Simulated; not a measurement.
# Hg3Pt: single points about a listed cell

Aim: see how energy, forces, stress and gap of Hg3Pt answer to moves of single atoms, further strains and shifts, other functionals. Nothing is relaxed unless a step says so.

Program: an electronic-structure code. Level of theory: DFT PBEsol, scalar-relativistic, plane waves, PAW. These are calculated values, not measurements.

## 1. The starting structure

The structure is cubic, space group Pm-3m (No. 221). The conventional cell has a = 4.344 Å, b = 4.344 Å, c = 4.344 Å, α = 90.00°, β = 90.00°, γ = 90.00°. Around Hg (site symmetry 4/mmm) lie 8 Hg at 3.07 Å and 4 Pt at 3.07 Å. Around Pt (site symmetry m-3m) lie 12 Hg at 3.07 Å.

As a file:

```cif
data_structure
_symmetry_space_group_name_H-M 'P 1'
_symmetry_Int_Tables_number 1
_cell_length_a 4.3442
_cell_length_b 4.3442
_cell_length_c 4.3442
_cell_angle_alpha 90.000
_cell_angle_beta 90.000
_cell_angle_gamma 90.000
_cell_volume 81.99
loop_
_atom_site_label
_atom_site_type_symbol
_atom_site_fract_x
_atom_site_fract_y
_atom_site_fract_z
_atom_site_occupancy
Hg1 Hg 0.00000 0.50000 0.50000 1
Hg2 Hg 0.50000 0.00000 0.50000 1
Hg3 Hg 0.50000 0.50000 0.00000 1
Pt1 Pt 0.00000 0.00000 0.00000 1
```

The structure comes from the Materials Project (structure only).

## 2. One atom moved

Against the listed cell: atom 2 (Hg) moved by 0.09 Å.

Contents of input.yaml:

```yaml
crystal:
  lattice:
    - [4.344221, 0.0, 0.0]
    - [0.0, 4.344221, 0.0]
    - [0.0, 0.0, 4.344221]
  atoms:
    - { symbol: Hg, position: [0.0, 0.5, 0.5] }
    - { symbol: Hg, position: [0.5, 0.0, 0.5207171781] }
    - { symbol: Hg, position: [0.5, 0.5, 0.0] }
    - { symbol: Pt, position: [0.0, 0.0, 0.0] }
basis:
  ecutwfc: 420
kpoints:
  mp_grid: { grid: [8, 8, 8] }
hamiltonian:
  xc: pbesol
scf:
  occupations: { method: gaussian, width: 0.1 }
output:
  forces: true
  stress: true
  eigenvalues: true
```

Run with:

```
dft run input.yaml --threads 1 --pin off --max-ram 1331MiB --backend cpu --events-out ev --progress --plain --runs-dir out
```

What it wrote, cut to the lines that bear on the results:

```text
Warning: RAYON_NUM_THREADS=1 ignored (pool sized by the plan → 1); use --threads N
[...]
Pseudopotentials: kind: paw
Pseudopotential: Hg, paw, valence charge 20, recommended cutoff 420 eV (normal), Hg.paw
Pseudopotential: Pt, paw, valence charge 18, recommended cutoff 420 eV (normal), Pt.paw
Functional definition: PBEsol
[...]
Crystal: 4 atoms, lattice volume = 81.985 Å³
Basis set: ecut = 420 eV, 1575 PW (Γ), exchange–correlation on 60×60×60 points (8 copies of the dense FFT grid, shifted against one another)
Bands: 47, of which v1, the nominal top of the filled ones, is band 39 counted from 1 (38 counted from 0)
Symmetry: 4 space group operations
Space group: Pmm2 (ITA 25), of the structure as read, at distance tolerance 4.3e-5 Å
k-points: 125 of 512 (time reversal used)
[...]
SCF iter   1: F=—  HF=-53387.265349 eV  |F-HF|=—  |Δ(HF+E_count)|=         —  Δρ=8.24e-3  dr2=9.42e-2  ethr=1.77e-3  ⟨swp⟩=6.0  Hψ=19725  notcnv=0  defer=88
[...]
SCF iter   7: F=-53387.249442 eV  HF=-53387.249442 eV  |F-HF|=4.23e-9  |Δ(HF+E_count)|=   1.04e-7  Δρ=8.22e-6  dr2=5.57e-8  ethr=1.28e-10  ⟨swp⟩=7.9  Hψ=24813  notcnv=0
[...]
SCF converged after 7 iterations
Free energy (F): -53387.249442 eV
[...]
E sigma→0 (E₀):  -53387.242439 eV
Entropy (-TS):   -0.014004 eV (-3.501 meV/atom)
Fermi energy:    17.197075 eV
[...]
--- Forces (eV/Å), atoms counted from 1 ---
  atom   1  Hg     0.00000000     0.00000000    -0.08430364
  atom   2  Hg     0.00000000     0.00000000    -0.17396171
  atom   3  Hg     0.00000000     0.00000000     0.20081337
  atom   4  Pt     0.00000000     0.00000000     0.05745216
[...]
--- Stress (GPa, compression-positive) ---
       -7.218560       0.000000       0.000000
        0.000000      -7.193173       0.000000
        0.000000       0.000000      -7.172184
  P = ⅓ Tr σ = -7.1946 GPa (-71.946 kbar)
--- Band table (eV; the first three rows and the last of 125) ---
[...]
```

Wall time 64 s (1 thread of an x86-64 CPU, shared host); peak memory 0.58 GiB.

## 3. A distortion that keeps the symmetry

What differs from the listed cell: strain xx, yy, zz, yz, xz, xy = +2.0, +2.0, +2.0, +0.0, +0.0, +0.0 %.

Contents of input.yaml:

```yaml
crystal:
  lattice:
    - [4.4303669024, 0.0, 0.0]
    - [0.0, 4.4303669024, 0.0]
    - [0.0, 0.0, 4.4303669024]
  atoms:
    - { symbol: Hg, position: [0.0, 0.5, 0.5] }
    - { symbol: Hg, position: [0.5, 0.0, 0.5] }
    - { symbol: Hg, position: [0.5, 0.5, 0.0] }
    - { symbol: Pt, position: [0.0, 0.0, 0.0] }
basis:
  ecutwfc: 420
kpoints:
  mp_grid: { grid: [10, 10, 10] }
hamiltonian:
  xc: pbesol
scf:
  occupations: { method: gaussian, width: 0.1 }
output:
  forces: true
  stress: true
  eigenvalues: true
  populations: true
```

Run with:

```
dft run input.yaml --threads 1 --pin off --max-ram 1331MiB --backend cpu --events-out ev --progress --plain --runs-dir out
```

What it wrote, cut to the lines that bear on the results:

```text
Warning: RAYON_NUM_THREADS=1 ignored (pool sized by the plan → 1); use --threads N
[...]
[... 4 set-up lines as earlier in the session ...]
[...]
Crystal: 4 atoms, lattice volume = 86.960 Å³
Basis set: ecut = 420 eV, 1743 PW (Γ), exchange–correlation on 60×60×60 points (8 copies of the dense FFT grid, shifted against one another)
Bands: 47, of which v1, the nominal top of the filled ones, is band 39 counted from 1 (38 counted from 0)
Symmetry: 48 space group operations
Space group: Pm-3m (ITA 221), of the structure as read, at distance tolerance 4.4e-5 Å
k-points: 56 of 1000
[...]
SCF converged after 7 iterations
Free energy (F): -53386.973583 eV
[...]
E sigma→0 (E₀):  -53386.968045 eV
Entropy (-TS):   -0.011077 eV (-2.769 meV/atom)
Fermi energy:    15.813472 eV
[...]
--- Forces (eV/Å), atoms counted from 1 ---
  atom   1  Hg     0.00000000     0.00000000    -0.00000000
  atom   2  Hg     0.00000000    -0.00000000    -0.00000000
  atom   3  Hg     0.00000000     0.00000000     0.00000000
  atom   4  Pt    -0.00000000    -0.00000000    -0.00000000
[...]
--- Stress (GPa, compression-positive) ---
      -10.739150      -0.000000       0.000000
       -0.000000     -10.739150       0.000000
        0.000000       0.000000     -10.739150
  P = ⅓ Tr σ = -10.7392 GPa (-107.392 kbar)
--- Band table (eV; the first three rows and the last of 56) ---
[...]
--- Löwdin populations: 4 sites ---
  site symbol       q [e]
     0     Hg     19.4221
     1     Hg     19.4221
     2     Hg     19.4221
     3     Pt     18.5539
  spilling = 0.015126 (of n_electrons = 78.000000)
```

It took 27 s on 1 thread of an x86-64 CPU, shared host; peak memory 0.46 GiB.

Site by site:

```tsv
atom	Löwdin electrons
Hg1	19.42
Hg2	19.42
Hg3	19.42
Pt4	18.55
```

The Löwdin counts miss 1.18 of the 78 electrons, which the atomic orbitals do not span, so they are no charges.

## 4. A single atom displaced

What differs from the listed cell: atom 3 (Hg) moved by 0.37 Å.

Contents of input.yaml:

```yaml
crystal:
  lattice:
    - [4.344221, 0.0, 0.0]
    - [0.0, 4.344221, 0.0]
    - [0.0, 0.0, 4.344221]
  atoms:
    - { symbol: Hg, position: [0.0, 0.5, 0.5] }
    - { symbol: Hg, position: [0.5, 0.0, 0.5] }
    - { symbol: Hg, position: [0.481020763, 0.4715553145, -0.0792593194] }
    - { symbol: Pt, position: [0.0, 0.0, 0.0] }
basis:
  ecutwfc: 420
kpoints:
  mp_grid: { grid: [8, 8, 8] }
hamiltonian:
  xc: pbesol
scf:
  occupations: { method: gaussian, width: 0.1 }
output:
  forces: true
  stress: true
  eigenvalues: true
```

Run with:

```
dft run input.yaml --threads 1 --pin off --max-ram 1331MiB --backend cpu --events-out ev --progress --plain --runs-dir out
```

What it wrote, cut to the lines that bear on the results:

```text
Warning: RAYON_NUM_THREADS=1 ignored (pool sized by the plan → 1); use --threads N
[...]
[... 4 set-up lines as earlier in the session ...]
[...]
Crystal: 4 atoms, lattice volume = 81.985 Å³
Basis set: ecut = 420 eV, 1575 PW (Γ), exchange–correlation on 60×60×60 points (8 copies of the dense FFT grid, shifted against one another)
Bands: 47, of which v1, the nominal top of the filled ones, is band 39 counted from 1 (38 counted from 0)
Symmetry: 1 space group operations
Space group: P1 (ITA 1), of the structure as read, at distance tolerance 4.3e-5 Å
k-points: 260 of 512 (time reversal used)
[...]
SCF iter   1: F=—  HF=-53387.033030 eV  |F-HF|=—  |Δ(HF+E_count)|=         —  Δρ=8.62e-3  dr2=1.03e-1  ethr=1.77e-3  ⟨swp⟩=6.0  Hψ=41162  notcnv=0  defer=188
[...]
SCF iter   7: F=-53387.016015 eV  HF=-53387.016015 eV  |F-HF|=1.04e-8  |Δ(HF+E_count)|=   1.26e-7  Δρ=8.18e-6  dr2=6.32e-8  ethr=1.28e-10  ⟨swp⟩=8.0  Hψ=52391  notcnv=0
[...]
SCF converged after 7 iterations
Free energy (F): -53387.016015 eV
[...]
E sigma→0 (E₀):  -53387.010065 eV
Entropy (-TS):   -0.011900 eV (-2.975 meV/atom)
Fermi energy:    17.200873 eV
[...]
--- Forces (eV/Å), atoms counted from 1 ---
  atom   1  Hg    -0.31792358     0.15194145    -0.86056496
  atom   2  Hg     0.10406798    -0.48477334    -0.91322885
  atom   3  Hg     0.26502508     0.39927871     1.37569529
  atom   4  Pt    -0.05116963    -0.06644724     0.39808975
[...]
--- Stress (GPa, compression-positive) ---
       -4.779505       0.057145       0.594489
        0.057145      -4.631680       0.935598
        0.594489       0.935598      -5.173096
  P = ⅓ Tr σ = -4.8614 GPa (-48.614 kbar)
--- Band table (eV; the first three rows and the last of 260) ---
[...]
```

It took 2.2 min on 1 thread of an x86-64 CPU, shared host; peak memory 0.86 GiB.

## 5. Functional and cell changed: r2SCAN

What differs from the listed cell: strain xx, yy, zz, yz, xz, xy = -1.2, -1.2, -1.2, +0.0, +0.0, +0.0 %.

Contents of input.yaml:

```yaml
crystal:
  lattice:
    - [4.2901788908, 0.0, 0.0]
    - [0.0, 4.2901788908, 0.0]
    - [0.0, 0.0, 4.2901788908]
  atoms:
    - { symbol: Hg, position: [0.0, 0.5, 0.5] }
    - { symbol: Hg, position: [0.5, 0.0, 0.5] }
    - { symbol: Hg, position: [0.5, 0.5, 0.0] }
    - { symbol: Pt, position: [0.0, 0.0, 0.0] }
basis:
  ecutwfc: 500
kpoints:
  mp_grid: { grid: [10, 10, 10] }
hamiltonian:
  xc: r2scan
scf:
  occupations: { method: gaussian, width: 0.1 }
output:
  forces: true
  stress: true
  eigenvalues: true
```

Run with:

```
dft run input.yaml --threads 1 --pin off --max-ram 1331MiB --backend cpu --events-out ev --progress --plain --runs-dir out
```

What it wrote, cut to the lines that bear on the results:

```text
Warning: RAYON_NUM_THREADS=1 ignored (pool sized by the plan → 1); use --threads N
[...]
[... 1 set-up line as earlier in the session ...]
Pseudopotential: Hg, paw, valence charge 20, recommended cutoff 500 eV (meta_gga), Hg.paw
Pseudopotential: Pt, paw, valence charge 18, recommended cutoff 500 eV (meta_gga), Pt.paw
Functional definition: r2SCAN
[...]
Crystal: 4 atoms, lattice volume = 78.963 Å³
Basis set: ecut = 500 eV, 2007 PW (Γ), exchange–correlation on 128×128×128 points (64 copies of the dense FFT grid, shifted against one another)
Bands: 47, of which v1, the nominal top of the filled ones, is band 39 counted from 1 (38 counted from 0)
[... 1 set-up line as earlier in the session ...]
Space group: Pm-3m (ITA 221), of the structure as read, at distance tolerance 4.3e-5 Å
k-points: 56 of 1000
[...]
SCF iter   1: F=—  HF=-54019.600272 eV  |F-HF|=—  |Δ(HF+E_count)|=         —  Δρ=1.15e-2  dr2=1.04e-1  dr2_τ=4.16e-2  ethr=1.77e-3  ⟨swp⟩=6.4  Hψ=9075  notcnv=0  defer=38
[...]
SCF iter   8: F=-54019.583369 eV  HF=-54019.583369 eV  |F-HF|=7.49e-10  |Δ(HF+E_count)|=   1.88e-7  Δρ=3.86e-6  dr2=1.28e-8  dr2_τ=1.48e-9  ethr=1.28e-10  ⟨swp⟩=9.2  Hψ=11127  notcnv=0
[...]
SCF converged after 8 iterations
Free energy (F): -54019.583369 eV
[...]
E sigma→0 (E₀):  -54019.579495 eV
Entropy (-TS):   -0.007749 eV (-1.937 meV/atom)
Fermi energy:    18.210219 eV
[...]
--- Forces (eV/Å), atoms counted from 1 ---
  atom   1  Hg     0.00000000     0.00000000    -0.00000000
  atom   2  Hg    -0.00000000    -0.00000000    -0.00000000
  atom   3  Hg     0.00000000     0.00000000     0.00000000
  atom   4  Pt    -0.00000000     0.00000000     0.00000000
[...]
--- Stress (GPa, compression-positive) ---
       -0.890949      -0.000000       0.000000
       -0.000000      -0.890949       0.000000
        0.000000       0.000000      -0.890949
  P = ⅓ Tr σ = -0.8909 GPa (-8.909 kbar)
--- Band table (eV; the first three rows and the last of 56) ---
[...]
```

Wall time 39 s (1 thread of an x86-64 CPU, shared host); peak memory 0.63 GiB.

## 6. A distortion of lower symmetry

What differs from the listed cell: strain xx, yy, zz, yz, xz, xy = +1.0, +1.0, +1.0, +1.0, -1.0, -1.0 %; atoms moved by 0.03 Å root mean square, at most 0.04 Å.

Contents of input.yaml:

```yaml
crystal:
  lattice:
    - [4.3864033859, -0.04344221, -0.04344221]
    - [-0.04344221, 4.3864033859, 0.04344221]
    - [-0.04344221, 0.04344221, 4.3864033859]
  atoms:
    - { symbol: Hg, position: [-0.0044911124, 0.4978511775, 0.5030747185] }
    - { symbol: Hg, position: [0.4969252815, 0.0044911124, 0.4978511775] }
    - { symbol: Hg, position: [0.5021488225, 0.5030747185, 0.0044911124] }
    - { symbol: Pt, position: [0.0054170084, -0.0054170084, -0.0054170084] }
basis:
  ecutwfc: 420
kpoints:
  mp_grid: { grid: [9, 9, 9] }
hamiltonian:
  xc: pbesol
scf:
  occupations: { method: gaussian, width: 0.1 }
output:
  forces: true
  stress: true
  eigenvalues: true
  populations: true
```

Run with:

```
dft run input.yaml --threads 1 --pin off --max-ram 1331MiB --backend cpu --events-out ev --progress --plain --runs-dir out
```

What it wrote:

```text
Warning: RAYON_NUM_THREADS=1 ignored (pool sized by the plan → 1); use --threads N
Engine: dft, x86_64-unknown-linux-gnu
[... 4 set-up lines as earlier in the session ...]
  exchange = pbesol_x
  correlation = pbesol_c
Crystal: 4 atoms, lattice volume = 84.372 Å³
Basis set: ecut = 420 eV, 1647 PW (Γ), exchange–correlation on 60×60×60 points (8 copies of the dense FFT grid, shifted against one another)
Bands: 47, of which v1, the nominal top of the filled ones, is band 39 counted from 1 (38 counted from 0)
Symmetry: 3 space group operations
Space group: R3 (ITA 146), of the structure as read, at distance tolerance 4.4e-5 Å
k-points: 125 of 729 (time reversal used)
Non-local potential: Hg, projectors of the file, l = 0: 3, l = 1: 2, l = 2: 2, l = 3: 1
Non-local potential: Pt, projectors of the file, l = 0: 3, l = 1: 2, l = 2: 2, l = 3: 1
PAW form: soft (Blöchl's): semilocal exchange-correlation on the pseudo side does not see the compensation charge
PAW frozen core: Hg, regenerated for the run's functional, and the local potential with it (the file was generated under x = pbe(κ = 0.804, μ = 0.2195149727645171), c = pbe(β = 0.06672455060314922))
PAW frozen core: Pt, regenerated for the run's functional, and the local potential with it (the file was generated under x = pbe(κ = 0.804, μ = 0.2195149727645171), c = pbe(β = 0.06672455060314922))
PAW one-centre angular grid: Hg, 590 points (default); XC on 64 Gauss nodes
PAW one-centre angular grid: Pt, 590 points (default); XC on 64 Gauss nodes
Initial density: superposition of atomic densities (neutral atoms: chi_scale 0, normalization atom), corrected by the library's trained network
Initial wavefunctions: pseudopotential atomic-orbital guess
Functional: x = pbesol(κ = 0.804, μ = 0.12345679012345678), c = pbesol(β = 0.046)
SCF iter   1: F=—  HF=-53387.161807 eV  |F-HF|=—  |Δ(HF+E_count)|=         —  Δρ=8.39e-3  dr2=1.01e-1  ethr=1.77e-3  ⟨swp⟩=5.9  Hψ=19490  notcnv=0  defer=101
preconditioner: auto → Kerker (q_TF=auto, 2.693 Å⁻¹)  [metal: Δε(μ)=0.014 eV  Ē_g=10.765 eV  σ=0.100 eV  W_gap=0.08  n_scr=26 (ndim 8)  ℏωp=27.4 eV  f_vac=0.000  D(μ)=2.16/eV (n_scr^D=18)]
SCF iter   2: F=—  HF=-53387.150682 eV  |F-HF|=—  |Δ(HF+E_count)|=   1.11e-2  Δρ=4.27e-3  dr2=3.08e-2  ethr=1.30e-4  ⟨swp⟩=1.0  Hψ=6875  notcnv=0  defer=112
SCF iter   3: F=—  HF=-53387.145169 eV  |F-HF|=—  |Δ(HF+E_count)|=   5.51e-3  Δρ=8.62e-4  dr2=1.66e-3  ethr=3.95e-5  ⟨swp⟩=2.0  Hψ=6190  notcnv=0  defer=112
SCF iter   4: F=—  HF=-53387.144805 eV  |F-HF|=—  |Δ(HF+E_count)|=   3.64e-4  Δρ=2.73e-4  dr2=1.48e-4  ethr=2.13e-6  ⟨swp⟩=2.0  Hψ=8264  notcnv=0  defer=112
SCF iter   5: F=—  HF=-53387.144777 eV  |F-HF|=—  |Δ(HF+E_count)|=   2.79e-5  Δρ=1.23e-4  dr2=1.22e-5  ethr=1.89e-7  ⟨swp⟩=2.0  Hψ=8348  notcnv=0  defer=112
SCF iter   6: F=—  HF=-53387.144749 eV  |F-HF|=—  |Δ(HF+E_count)|=   2.85e-5  Δρ=3.76e-5  dr2=1.56e-6  ethr=1.57e-8  ⟨swp⟩=2.3  Hψ=9455  notcnv=0  defer=112
```

Run time: 66 s. Hardware: 1 thread of an x86-64 CPU, shared host.

Time ran out before the run ended; nothing from it is used below.

## 7. All points side by side

| step | case | energy (meV/atom) | pressure (GPa) | largest force (eV/Å) | gap on the mesh (eV) |
| --- | --- | --- | --- | --- | --- |
| 2 | one atom moved | +0.0 | -7.2 | 0.20 | 0.00 |
| 3 | a distortion that keeps the symmetry | +68.6* | -10.7 | 0.00 | 0.00 |
| 4 | a single atom displaced | +58.1 | -4.9 | 1.46 | 0.00 |
| 5 | functional and cell changed: r2SCAN | n/a | -0.9 | 0.00 | 0.00 |
| 6 | a distortion of lower symmetry | timeout |  |  |  |

Energies are counted from step 2, with the smearing taken to zero; a star marks another k mesh, which can shift energies by itself, so starred rows don't rank against the others. Other atoms or functionals have another zero of energy (n/a). A gap of 0.00 means none on the mesh at this level.

**Reading.** Among the distorted cells of the listed formula and level the largest force, 1.46 eV/Å, acts on Hg3 in step 4. The distorted cells of the listed formula and level show no gap on the mesh. Spin-orbit coupling is left out for Hg, Pt.
